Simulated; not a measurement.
# ZrSiH₂+ (doublet): relaxing a cheap start

Aim: relax a generated start of ZrSiH₂+ (doublet) and see which bonds hold.

Program: an electronic-structure code, Gaussian basis. Level of theory: UKS PBE0/def2-TZVP. These are calculated values, not measurements.

### 1 Where the work starts

4 atoms, charge 1, spin multiplicity 2.

Atoms are counted from 1 here; the program's logs count them from 0.

Bond lengths: Zr1–Si2 3.053 Å, Si2–H3 1.659 Å, Si2–H4 1.513 Å. Angles: Zr1–Si2–H3 75.0°, Zr1–Si2–H4 169.3°, H3–Si2–H4 94.3°.

The start was built by rule and, where that kept it together, relaxed with GFN2-xTB. Sticks and bond lists go by distance. No spin-orbit coupling is included. Elements past krypton take def2 core potentials. 

### 2 Relaxation

Contents of in.yaml:

```yaml
crystal:
  periodic: [false, false, false]
  atoms:
    - {symbol: Zr, position_ang: [-0.700524, 0.311037, -0.002592]}
    - {symbol: Si, position_ang: [2.064185, -0.984725, 0.008131]}
    - {symbol: H, position_ang: [2.354633, 0.648159, -0.003540]}
    - {symbol: H, position_ang: [3.529560, -1.360061, 0.011562]}
basis:
  gaussian: {orbitals: def2-TZVP}
total_charge: 1
magnetization: {spin_polarized: true, initial_magnetization: 1}
hamiltonian: {xc: pbe0}
relax: {f_tol: 0.004, max_steps: 80}
```

Command:

```
$ dft run in.yaml --threads 1 --pin off --events-out ev --progress --plain --max-ram 2176MiB
```

Log, shortened:

```text
Functional definition: PBE0
  name "PBE0"
  cite "Adamo & Barone, J. Chem. Phys. 110, 6158 (1999) doi:10.1063/1.478522"
  cite "Perdew, Burke & Ernzerhof, Phys. Rev. Lett. 77, 3865 (1996) doi:10.1103/PhysRevLett.77.3865"
  parent pbe
[...]
755 factors; their error is unknown
[...]
mean field -9174.84744802 eV, -337.1694247799 hartree, gradient 3.8e-9 eV, S^2 1.748716; 19 other end points of the search recorded, 0 dependent functions left out
[...]
reference -9174.84747953 eV, -337.1694259378 hartree; 14, 13 occupied and 75, 76 virtual orbitals, 755 factors
relax step   1: F+E_penalty+E_count = -9174.84744802 eV  Δ(F+E_penalty+E_count) = +0.000e0 eV  max|allowed force component| = 2.296e0 eV/Å  Δτ_max = 0.0000 Å  (1434 SCF iters, accepted)
[...]
WARN: the results are in doubt because the forces break the atoms' symmetry
[...]
relax step   3: F+E_penalty+E_count = -9175.95178744 eV  Δ(F+E_penalty+E_count) = -3.068e-1 eV  max|allowed force component| = 1.821e0 eV/Å  Δτ_max = 0.0992 Å  (273 SCF iters, accepted)
[...]
relax step   5: F+E_penalty+E_count = -9176.54092894 eV  Δ(F+E_penalty+E_count) = -2.652e-1 eV  max|allowed force component| = 1.424e0 eV/Å  Δτ_max = 0.1937 Å  (203 SCF iters, accepted)
[...]
relax step   7: F+E_penalty+E_count = -9176.82746866 eV  Δ(F+E_penalty+E_count) = -3.616e-2 eV  max|allowed force component| = 2.056e-1 eV/Å  Δτ_max = 0.0578 Å  (76 SCF iters, accepted)
[...]
relax step   9: F+E_penalty+E_count = -9176.83433785 eV  Δ(F+E_penalty+E_count) = -4.425e-4 eV  max|allowed force component| = 2.758e-2 eV/Å  Δτ_max = 0.0092 Å  (82 SCF iters, accepted)
[...]
relax step  10: F+E_penalty+E_count = -9176.83439300 eV  Δ(F+E_penalty+E_count) = -5.514e-5 eV  max|allowed force component| = 8.491e-3 eV/Å  Δτ_max = 0.0028 Å  (71 SCF iters, accepted)
[...]
relax step  11: F+E_penalty+E_count = -9176.83439535 eV  Δ(F+E_penalty+E_count) = -2.351e-6 eV  max|allowed force component| = 7.368e-4 eV/Å  Δτ_max = 0.0005 Å  (63 SCF iters, accepted)
755 factors; their error is unknown
[...]
mean field -9176.83439535 eV, -337.2424437472 hartree, gradient 1.3e-5 eV, S^2 0.784670; 7 other end points of the search recorded, 0 dependent functions left out
[...]
reference -9176.83442539 eV, -337.2424448513 hartree; 14, 13 occupied and 75, 76 virtual orbitals, 755 factors
Total energy: -9176.83442539 eV, -337.2424448513 hartree
Atom 0 at     0.009304     0.289216    -0.003634 Å, force     0.000737    -0.000409     0.000026 eV/Å
Atom 1 at     1.946382    -0.965513     0.006675 Å, force    -0.000507    -0.000144    -0.000044 eV/Å
Atom 2 at     1.916375     0.662958    -0.001212 Å, force    -0.000059     0.000470    -0.000011 eV/Å
Atom 3 at     3.375793    -1.372250     0.011732 Å, force    -0.000172     0.000084     0.000029 eV/Å
Dipole moment:    -0.668847     0.319463    -0.003017 e Å
```

It took 2.8 min on 1 thread of AMD EPYC 9R14, shared host; peak memory 0.28 GiB.

Energy and force along the way:

```csv
step,energy from step 1 (eV),largest force component (eV/Å)
1,0.0000,2.2964
2,-0.7976,2.0216
3,-1.1043,1.8208
4,-1.4283,1.0377
5,-1.6935,1.4240
6,-1.9439,0.7935
7,-1.9800,0.2056
8,-1.9864,0.0947
9,-1.9869,0.0276
10,-1.9869,0.0085
11,-1.9869,0.0007
```

Bond lengths before and after, largest changes first:

```
   bond  before (Å)  after (Å)  change (Å)
 Zr1–H3       3.074      1.943      -1.130
Zr1–Si2       3.053      2.308      -0.745
 Si2–H3       1.659      1.629      -0.030
 Si2–H4       1.513      1.486      -0.027
```

Mulliken charges at the end point, from the report:

| atom | value (e) |
| --- | --- |
| Zr1 | 0.82 |
| Si2 | 0.02 |
| H3 | 0.06 |
| H4 | 0.09 |

At the end: Bond lengths: Zr1–Si2 2.308 Å, Zr1–H3 1.943 Å, Si2–H3 1.629 Å, Si2–H4 1.486 Å. Angles: Si2–Zr1–H3 44.0°, Zr1–Si2–H3 56.0°, Zr1–Si2–H4 163.0°, H3–Si2–H4 106.9°, Zr1–H3–Si2 80.0°.

### 3 Results

| quantity | value |
| --- | --- |
| steps | 11 |
| energy gained | 1.987 eV |
| shift from the start (rms) | 0.427 Å |
| total energy | -9176.8344 eV |
| ⟨S²⟩ | 0.785 |

In words: By distance, Zr1–H3 formed. Zr1–H3 went from 3.074 to 1.943 Å. No vibrations were run, so this is a stationary point, not a proven minimum, and this spin need not be the ground state's.
